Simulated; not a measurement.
# LiO: trial inputs, part 2 of 2

Aim: change settings of a sound input for LiO at random, sound and unsound, see how each run ends, and step back from each failure until it runs.

DFT PBE, scalar-relativistic, plane waves, PAW for the reference; the trials change it, as their inputs show. The steps go on from the part before.

These settings were drawn at random to show what each does; none of the numbers is a converged property of the crystal.

The input of step 2, to which the differences refer:

```yaml
crystal:
  lattice:
    - [2.671606, 0.0, 0.0]
    - [0.0, 2.671606, 0.0]
    - [0.0, 0.0, 2.131882]
  atoms:
    - { symbol: Li, position: [0.0, 0.0, 0.0] }
    - { symbol: O, position: [0.5, 0.5, 0.5] }
basis:
  ecutwfc: 420
kpoints:
  mp_grid: { grid: [6, 6, 6] }
hamiltonian:
  xc: pbe
scf:
  occupations: { method: gaussian, width: 0.1 }
output:
  forces: true
  stress: true
  eigenvalues: true
```

## Step 8: Trial 5

Edit input.yaml of step 2 so:

```diff
@@ -16,2 +16,6 @@
   occupations: { method: gaussian, width: 0.1 }
+  n_extra_bands: 0
+  mixing: { algorithm: broyden, beta: 0.04, ndim: 3 }
+  initial_density: { chi_scale: 0, normalization: atom }
+  max_iter: 80
 output:
```

Launch:

```
dft run input.yaml --threads 1 --pin off --max-ram 1331MiB --backend cpu --events-out ev --progress --plain --runs-dir out
```

What it wrote:

```text
Error: inconsistent input (scf.n_extra_bands, scf.occupations.method): n_bands = 5 leaves no empty band above the 5 bands per channel that the deck's 9 electrons occupy, and the occupations search for the Fermi level (a smearing at a finite width, or tetrahedra): a level found among occupied bands alone can fill a metal as an insulator; raise scf.n_extra_bands until at least 6 bands are solved (omitted, it auto-derives to 9) (see scf.n_extra_bands in the input reference)
```

Run time: 0.13 s. Hardware: 1 thread, shared host; peak memory 0.08 GiB.

The program refuses the input.

## Step 9: Trial 5, with the band count set back

Edit input.yaml of step 8 so:

```diff
@@ -16,3 +16,2 @@
   occupations: { method: gaussian, width: 0.1 }
-  n_extra_bands: 0
   mixing: { algorithm: broyden, beta: 0.04, ndim: 3 }
```

Launch:

```
dft run input.yaml --threads 1 --pin off --max-ram 1331MiB --backend cpu --events-out ev --progress --plain --runs-dir out
```

What it wrote, cut to the lines that bear on the results:

```text
[...]
SCF converged after 17 iterations
Stability not checked: this state was not tested for a lower state beside it, because the mixer in use, unlike msr1, does not test its closes by its own steps (another_mixer; see scf.mixing.algorithm and scf.lower_state_search)
Free energy (F): -771.573448 eV
[...]
E sigma→0 (E₀):  -771.569350 eV
Entropy (-TS):   -0.008196 eV (-4.098 meV/atom)
Fermi energy:    4.570785 eV
[...]
--- Forces (eV/Å), atoms counted from 1 ---
  atom   1  Li     0.00000000     0.00000000     0.00000000
  atom   2  O      0.00000000    -0.00000000     0.00000000
[...]
--- Stress (GPa, compression-positive) ---
        0.049188       0.000000       0.000000
        0.000000       0.049188       0.000000
        0.000000       0.000000      -1.306180
  P = ⅓ Tr σ = -0.4026 GPa (-4.026 kbar)
--- Band table (eV; the first three rows and the last of 40) ---
  k-point 0: bands = ["-39.2777", "-13.8216", "3.2244", "3.2244", "6.3484", "13.0471", "19.3184", "23.4800", "23.4800"]
[...]
```

Wall time 1.9 s (1 thread of an x86-64 CPU, shared host); peak memory 0.24 GiB.

The run converges in 17 SCF iterations on 40 irreducible k-points: the reference's energy to 0.01 meV per atom, pressure -0.40 GPa, no gap on the mesh.

## Step 10: Trial 6

input.yaml

```yaml
crystal:
  lattice:
    - [2.671606, 0.0, 0.0]
    - [0.0, 2.671606, 0.0]
    - [0.0, 0.0, 2.131882]
  atoms:
    - { symbol: Li, position: [0.0, 0.0, 0.0] }
    - { symbol: O, position: [0.5, 0.5, 0.5], spin: -0.5 }
  symmetry: { detect: false }
total_charge: -0.5
basis:
  ecutwfc: 420
kpoints:
  mp_grid: { grid: [2, 2, 2] }
hamiltonian:
  xc: pbe
  hubbard: { sites: [{ species: O, l: p, u_eff: 4.7 }] }
scf:
  occupations: { method: tetrahedron }
  lower_state_search: "off"
output:
  forces: true
  stress: true
  eigenvalues: false
  populations: true
magnetization:
  spin_polarized: true
```

Launch:

```
dft run input.yaml --threads 1 --pin off --max-ram 1331MiB --backend cpu --events-out ev --progress --plain --runs-dir out
```

What it wrote, cut to the lines that bear on the results:

```text
Warning: output.forces, output.stress, relax.cell or npt_langevin: where a Kohn–Sham band that disperses or a degenerate level is filled in part under the method tetrahedron, the forces or the stress that this run publishes need not agree with its energy (scf.occupations.method in the [...]
settings of this run that can trade accuracy for cost: output.eigenvalues: false. Do not mix this run's numbers with those of runs without the same settings; the input reference describes each key
Warning: RAYON_NUM_THREADS=1 ignored (pool sized by the plan → 1); use --threads N
Li: projections on atomic orbitals take those of the free atom 1s2 2s1, of charge +0.00 (hamiltonian.pseudopotentials.projection_atoms); the dataset's partial waves leave at most 8.9e-11 of an orbital's norm unspanned inside its sphere
O: projections on atomic orbitals take those of the free atom [He] 2s2 2p4, of charge +0.00 (hamiltonian.pseudopotentials.projection_atoms); the dataset's partial waves leave at most 1.9e-8 of an orbital's norm unspanned inside its sphere
[...]
Absolute magnetization: 0.5576 μB (∫|ρ↑−ρ↓|, with the PAW one-centre terms)
Spin contamination: 0.0025 ħ² per cell (⟨S²⟩ above its minimum at these occupations)
Per-site moments (μB) at R_I (Å): [(0.009368768791583125, 0.8794013250000001), (-0.5181346262973365, 0.8794013250000001)]
Free energy (F): -767.096629 eV
[...]
E sigma→0 (E₀):  -767.096629 eV
Entropy (-TS):   -0.004170 eV (-2.085 meV/atom)
Fermi energy:    7.379808 eV
[...]
--- Forces (eV/Å), atoms counted from 1 ---
  atom   1  Li     0.00000000    -0.00000000    -0.00000000
  atom   2  O     -0.00000000     0.00000000     0.00000000
[...]
--- Stress (GPa, compression-positive) ---
      -45.392370      -0.000000      -0.000000
       -0.000000     -45.392370      -0.000000
       -0.000000      -0.000000      18.459366
  P = ⅓ Tr σ = -24.1085 GPa (-241.085 kbar)
Occupation matrices written to <dir>
--- Löwdin populations: 2 sites ---
  site symbol       q [e]    m [muB]
     0     Li      2.2150     0.0097
     1      O      7.1733    -0.5226
  spilling = 0.011757 (of n_electrons = 9.500000)
settings of this run that can trade accuracy for cost: output.eigenvalues: false. Do not mix this run's numbers with those of runs without the same settings; the input reference describes each key
```

It took 2.8 s on 1 thread of an x86-64 CPU, shared host; peak memory 0.26 GiB.

The run converges in 18 SCF iterations on 8 irreducible k-points: pressure -24.11 GPa (with the neutralising background of the charged cell), cell moment -0.50 μB. It warns that the count of filled bands differs between k-points; that the state wasn't tested for a lower one; that forces and stress under tetrahedra may miss the energy's slope. Under a U the state reached may not be the lowest.

## Step 11: Trial 7

input.yaml

```yaml
crystal:
  lattice:
    - [2.4862841274, 0.0, 0.0]
    - [0.0, 2.4862841274, 0.0]
    - [0.0, 0.0, 1.9839992791]
  atoms:
    - { symbol: Li, position: [0.0, 0.0, 0.0] }
    - { symbol: O, position: [0.5, 0.5, 0.5] }
basis:
  ecutwfc: 500
kpoints:
  mp_grid: { grid: [4, 4, 4] }
hamiltonian:
  xc: r2scan
scf:
  occupations: { method: gaussian, width: 0.0059 }
  lower_state_search: "off"
  max_iter: 30
  convergence: { dr2_threshold: "1e-4 eV" }
output:
  forces: true
  stress: true
  eigenvalues: true
```

Launch:

```
dft run input.yaml --threads 1 --pin off --max-ram 1331MiB --backend cpu --events-out ev --progress --plain --runs-dir out
```

What it wrote, cut to the lines that bear on the results:

```text
Warning: scf.convergence.dr2_threshold = 1e-4 eV is looser than this run's default, which is 1e-7 eV or tighter. The error in the forces grows as the threshold's square root, so leave the key out unless less accurate forces are enough
Warning: output.stress: scf.convergence.dr2_threshold = 1e-4 eV is looser than the 2e-10 eV advised for a printed stress (1e-10 eV for each atom of the cell: 2). What an SCF threshold leaves in a stress goes as its square root, and in the free energy as the threshold itself, and one [...]
Warning: RAYON_NUM_THREADS=1 ignored (pool sized by the plan → 1); use --threads N
[...]
Pseudopotentials: kind: paw
Pseudopotential: Li, paw, valence charge 3, recommended cutoff 500 eV (meta_gga), Li.paw
Pseudopotential: O, paw, valence charge 6, recommended cutoff 500 eV (meta_gga), O.paw
Functional definition: r2SCAN
[...]
Crystal: 2 atoms, lattice volume = 12.264 Å³
Basis set: ecut = 500 eV, 323 PW (Γ), exchange–correlation on 80×80×60 points (64 copies of the dense FFT grid, shifted against one another)
Bands: 9, of which v1, the nominal top of the filled ones, is band 5 counted from 1 (4 counted from 0)
Symmetry: 16 space group operations
Space group: P4/mmm (ITA 123), of the structure as read, at distance tolerance 2.3e-5 Å
k-points: 18 of 64
[...]
SCF iter   1: F=-773.080048 eV  HF=-773.042974 eV  |F-HF|=3.71e-2  |Δ(HF+E_count)|=         —  Δρ=4.12e-2  dr2=5.86e-2  dr2_τ=3.57e-2  ethr=1.77e-3  ⟨swp⟩=5.9  Hψ=1026  notcnv=0
[...]
SCF iter   6: F=-773.085275 eV  HF=-773.085275 eV  |F-HF|=3.14e-9  |Δ(HF+E_count)|=   1.13e-7  Δρ=7.86e-6  dr2=4.65e-9  dr2_τ=6.71e-10  ethr=4.38e-9  ⟨swp⟩=3.3  Hψ=571  notcnv=0
[...]
SCF converged after 6 iterations
Free energy (F): -773.085275 eV
[...]
E sigma→0 (E₀):  -773.085067 eV
Entropy (-TS):   -0.000416 eV (-0.208 meV/atom)
Fermi energy:    6.103881 eV
[...]
--- Forces (eV/Å), atoms counted from 1 ---
  atom   1  Li    -0.00000000     0.00000000     0.00000000
  atom   2  O      0.00000000     0.00000000     0.00000000
[...]
--- Stress (GPa, compression-positive) ---
        7.836374       0.000000       0.000000
        0.000000       7.836374       0.000000
        0.000000       0.000000      64.338573
  P = ⅓ Tr σ = 26.6704 GPa (266.704 kbar)
--- Band table (eV; the first three rows and the last of 18) ---
  k-point 0: bands = ["-38.5913", "-14.0871", "4.8088", "4.8088", "9.6588", "18.7215", "23.1597", "29.5871", "29.5871"]
[...]
```

Wall time 2.1 s (1 thread of an x86-64 CPU, shared host); peak memory 0.29 GiB.

The run converges in 6 SCF iterations on 18 irreducible k-points: pressure 26.67 GPa, no gap on the mesh. It warns that the SCF threshold is loose for the forces; that the typed SCF threshold is loose for the stress.

## Step 12: Results

What follows sums up all 2 parts.

```
trial                                                                                                            keys drawn  first outcome        set back  last run, energy against the reference (per atom)  its CPU time
    1                                                                                 the wavefunction cutoff, the k-points      converged            none                                            430 meV        0.81 s
    2                            the dispersion correction, the SCF limits, the occupations, the density cutoff, the solver      converged            none                                                n/a         2.7 s
    3                 the structure, the wavefunction cutoff, the SCF limits, the k-points, the occupations, the functional        refused  the functional                                           -114 meV         0.9 s
    4                                                                       the SCF limits, the occupations, the functional      converged            none                                                n/a         1.4 s
    5                                                                                            the band count, the mixing        refused  the band count                                           0.00 meV         1.7 s
    6  the Hubbard term, the charge, the k-points, the occupations, the outputs asked, the spin settings, the symmetry keys      converged            none                                                n/a         2.7 s
    7             the structure, the SCF limits, the k-points, the occupations, the search for lower states, the functional      converged            none                                                n/a           2 s
```

Of the 7 drawn inputs in this table 5 converged at once. Energies (at zero smearing) are compared only where functional, U, dispersion, potentials, charge, fields and number of atoms are the reference's. The inputs are trials, many of them unsound on purpose. Their numbers show the effect of the settings and aren't properties of the material.
